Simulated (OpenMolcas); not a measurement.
# Ni²⁺ among point charges: CASSCF and CASPT2 levels and susceptibility, part 2 of 2

Aim: the splitting of the states of Ni²⁺ in the field of 2 point charges, its lowest levels with spin-orbit coupling and its magnetic susceptibility.

OpenMolcas 26.06; ANO-RCC-VDZP, DKH2, active space 8 electrons in 5 orbitals (3d), orbitals: per spin and parity. Surroundings: 2 point charges of -3 e arranged as a linear pair (D∞h), 2 Å from the ion. The steps go on from the part before.

### 6 CASPT2: IPEA 0.25, imaginary shift 0.1 (closed shells correlated: 3s 3p)

The input, a.inp:

```
>>> COPY JOB001 $Project.JobIph
&CASPT2
Multistate=10 1 2 3 4 5 6 7 8 9 10
NoMult
Frozen=2 3
IPEA=0.25
Imaginary=0.1
MaxIter=60
WThr=0.0 0.3 0.05
PrWF=0.5
NoMix
>>> COPY JOB002 $Project.JobIph
&CASPT2
Multistate=15 1 2 3 4 5 6 7 8 9 10 11 12 13 14 15
NoMult
Frozen=2 3
IPEA=0.25
Imaginary=0.1
MaxIter=60
WThr=0.0 0.3 0.05
PrWF=0.5
NoMix
```

Log:

```text
Orbital specifications:
      -----------------------

      Symmetry species                           1   2
                                                ag  au
      Frozen orbitals                            2   3
      Inactive orbitals                          1   3
      Active orbitals                            5   0
      Secondary orbitals                         7  13
      Deleted orbitals                           0   0
      Number of basis functions                 15  19
Type of calculation                        SS-CASPT2
      Fock operator                              state-specific
      IPEA shift                                 0.25
      Real shift                                 0.00
      Imaginary shift                            0.10
      The input orbitals will be transformed to quasi-canonical
Reference energy:       -1521.4276436198
      E2 (Non-variational):      -0.4829609608
      Shift correction:          -0.0001689385
      E2 (Variational):          -0.4831298993
      Total energy:           -1521.9107735191
      Residual norm:              0.0000004167
      Reference weight:           0.92754
      Contributions to the CASPT2 correlation energy
      Active & Virtual Only:         -0.2460376819
      One Inactive Excited:          -0.1816840939
      Two Inactive Excited:          -0.0552391850
Reference energy:       -1521.4228745907
      E2 (Non-variational):      -0.4787052101
      Shift correction:          -0.0002103721
      E2 (Variational):          -0.4789155821
      Total energy:           -1521.9017901728
      Residual norm:              0.0000001387
      Reference weight:           0.92763
      Contributions to the CASPT2 correlation energy
      Active & Virtual Only:         -0.2425180415
      One Inactive Excited:          -0.1807213032
      Two Inactive Excited:          -0.0554658654
::    CASPT2 Root  1     Total energy:  -1521.91077352
::    CASPT2 Root  2     Total energy:  -1521.90179017
::    CASPT2 Root  3     Total energy:  -1521.90179015
::    CASPT2 Root  4     Total energy:  -1521.86520925
::    CASPT2 Root  5     Total energy:  -1521.86520962
::    CASPT2 Root  6     Total energy:  -1521.86893656
::    CASPT2 Root  7     Total energy:  -1521.86893690
::    CASPT2 Root  8     Total energy:  -1521.81780852
::    CASPT2 Root  9     Total energy:  -1521.81780853
::    CASPT2 Root 10     Total energy:  -1521.74356125
Orbital specifications:
      -----------------------

      Symmetry species                           1   2
                                                ag  au
      Frozen orbitals                            2   3
      Inactive orbitals                          1   3
      Active orbitals                            5   0
      Secondary orbitals                         7  13
      Deleted orbitals                           0   0
      Number of basis functions                 15  19
Type of calculation                        SS-CASPT2
      Fock operator                              state-specific
      IPEA shift                                 0.25
      Real shift                                 0.00
      Imaginary shift                            0.10
      The input orbitals will be transformed to quasi-canonical
Reference energy:       -1521.3543341997
      E2 (Non-variational):      -0.4690426317
      Shift correction:          -0.0001284570
      E2 (Variational):          -0.4691710887
      Total energy:           -1521.8235052884
      Residual norm:              0.0000008016
      Reference weight:           0.93445
      Contributions to the CASPT2 correlation energy
      Active & Virtual Only:         -0.2347249060
      One Inactive Excited:          -0.1770996989
      Two Inactive Excited:          -0.0572180267
Reference energy:       -1521.3498654542
      E2 (Non-variational):      -0.4968065618
      Shift correction:          -0.0002050956
      E2 (Variational):          -0.4970116575
      Total energy:           -1521.8468771117
      Residual norm:              0.0000002834
      Reference weight:           0.92346
      Contributions to the CASPT2 correlation energy
      Active & Virtual Only:         -0.2521388201
      One Inactive Excited:          -0.1837888126
      Two Inactive Excited:          -0.0608789292
::    CASPT2 Root  1     Total energy:  -1521.82350529
::    CASPT2 Root  2     Total energy:  -1521.84687711
::    CASPT2 Root  3     Total energy:  -1521.84687468
::    CASPT2 Root  4     Total energy:  -1521.83186650
::    CASPT2 Root  5     Total energy:  -1521.83186651
::    CASPT2 Root  6     Total energy:  -1521.80449013
::    CASPT2 Root  7     Total energy:  -1521.79800012
::    CASPT2 Root  8     Total energy:  -1521.79800012
::    CASPT2 Root  9     Total energy:  -1521.78597579
::    CASPT2 Root 10     Total energy:  -1521.78596430
::    CASPT2 Root 11     Total energy:  -1521.76520832
::    CASPT2 Root 12     Total energy:  -1521.76520788
::    CASPT2 Root 13     Total energy:  -1521.70829427
::    CASPT2 Root 14     Total energy:  -1521.70819612
::    CASPT2 Root 15     Total energy:  -1521.63056184
```

Time for this run: 1.5 s (1 thread of Arm Neoverse V2, shared host).

SS-CASPT2: lowest energy less the reference's lowest, -0.4831 hartree; reference weights 0.920 to 0.934.

States without spin-orbit coupling:

| state | degeneracy | E (cm-1) | free-ion L (%) |
| --- | --- | --- | --- |
| 3Sigma | 1 | 0 | F (93) |
| 3Pi | 2 | 1972 | F (88) |
| 3Phi | 2 | 9182 | F (100) |
| 3Delta | 2 | 10000 | F (100) |
| 1Delta | 2 | 14024 | D (87) |
| 1Pi | 2 | 17318 | G (55) |
| 1Sigma | 1 | 19153 | G (56) |
| 3Pi | 2 | 20403 | P (88) |
| 1Sigma | 1 | 23327 | D (52) |
| 1Pi | 2 | 24751 | D (55) |
| 1Delta | 2 | 27391 | G (87) |
| 1Phi | 2 | 31948 | G (100) |
| 3Sigma | 1 | 36699 | P (93) |
| 1Gamma | 2 | 44450 | G (100) |
| 1Sigma | 1 | 61499 | S (94) |

With spin-orbit coupling:

| E (cm-1) | Degeneracy | 2S+1 | g |
| --- | --- | --- | --- |
| 0 | 1 | 3 |  |
| 160 | 2 | 3 | 0.00 0.00 3.77 |
| 2010 | 2 | 3 | 0.00 0.00 5.98 |
| 2660 | 2 | 3 | 0.00 0.00 2.22 |
| 2790 | 1 | 3 |  |
| 3170 | 1 | 3 |  |
| 8630 | 2 | 3 | 0.00 0.00 10.00 |
| 9120 | 2 | 3 | 0.00 0.00 6.88 |
| 9980 | 2 | 3 | 0.00 0.00 3.04 |
| 10340 | 2 | 3 | 0.00 0.00 7.12 |
| 10950 | 2 | 3 | 0.00 0.00 3.08 |
| 11120 | 2 | 3 | 0.00 0.00 0.03 |
| 14710 | 2 | 1 | 0.00 0.00 3.93 |
| 17800 | 2 | 1 | 0.00 0.00 1.99 |
| 19640 | 1 | 1 |  |
| 20630 | 2 | 3 | 0.00 0.00 5.97 |
| 20820 | 2 | 3 | 0.00 0.00 2.00 |
| 21090 | 1 | 3 |  |
| 21200 | 1 | 3 |  |
| 23930 | 1 | 1 |  |
| 25380 | 2 | 1 | 0.00 0.00 2.00 |
| 27920 | 2 | 1 | 0.00 0.00 4.01 |
| 32450 | 2 | 1 | 0.00 0.00 6.00 |
| 37170 | 1 | 3 |  |

Powder χT (cm³ K/mol): 0.04 at 2 K, 0.11 at 5 K, 0.22 at 10 K, 0.45 at 20 K, 1.10 at 50 K, 1.80 at 100 K, 2.07 at 150 K, 2.18 at 200 K, 2.25 at 250 K, 2.29 at 300 K.

### 7 The methods side by side

A. CASSCF
B. SS-CASPT2, IPEA 0.25, imaginary shift 0.1 (closed shells correlated: 3s 3p)

| method | ground state | first state of that spin (cm-1) | first gap with spin-orbit (cm-1) | χT at 300 K |
| --- | --- | --- | --- | --- |
| A | 3Sigma | 3Pi 1047 | 181.7 | 2.73 |
| B | 3Sigma | 3Pi 1972 | 164.7 | 2.29 |

### 8 Summary of results

The summary covers parts 1 to 2.

```
                                            quantity                                                                        value
                                              method  SS-CASPT2, IPEA 0.25, imaginary shift 0.1 (closed shells correlated: 3s 3p)
                              spin-free ground state                                           3Sigma, 1-fold in its orbital part
first state of the same spin within the active space                                                             3Pi at 1970 cm⁻¹
                                        lowest level                                                                       1-fold
                                          next level                                                                   164.7 cm⁻¹
                                         χT at 300 K                                                               2.29 cm³ K/mol
                           effective moment at 300 K                                                                      4.28 μB
```

Cost by method:

| method | time of its own steps | time with the reference |
| --- | --- | --- |
| A. CASSCF | 4.7 s | 4.7 s |
| B. SS-CASPT2, IPEA 0.25, imaginary shift 0.1, +3s 3p | 1.5 s | 6.2 s |

Times are of one thread on a shared host.

What this shows: The spin-free ground state (3Sigma) comes to 93 % from free-ion F terms and keeps the highest spin of the shell. χT at 300 K is 2.29, against 1.00 cm³ K/mol for the spin alone, so orbital moment adds to it. CASPT2 does not keep the components of a term degenerate, and the means are used. The field of point charges can differ much from that of real complexes. This is an electrostatic model: the charges have no orbitals.
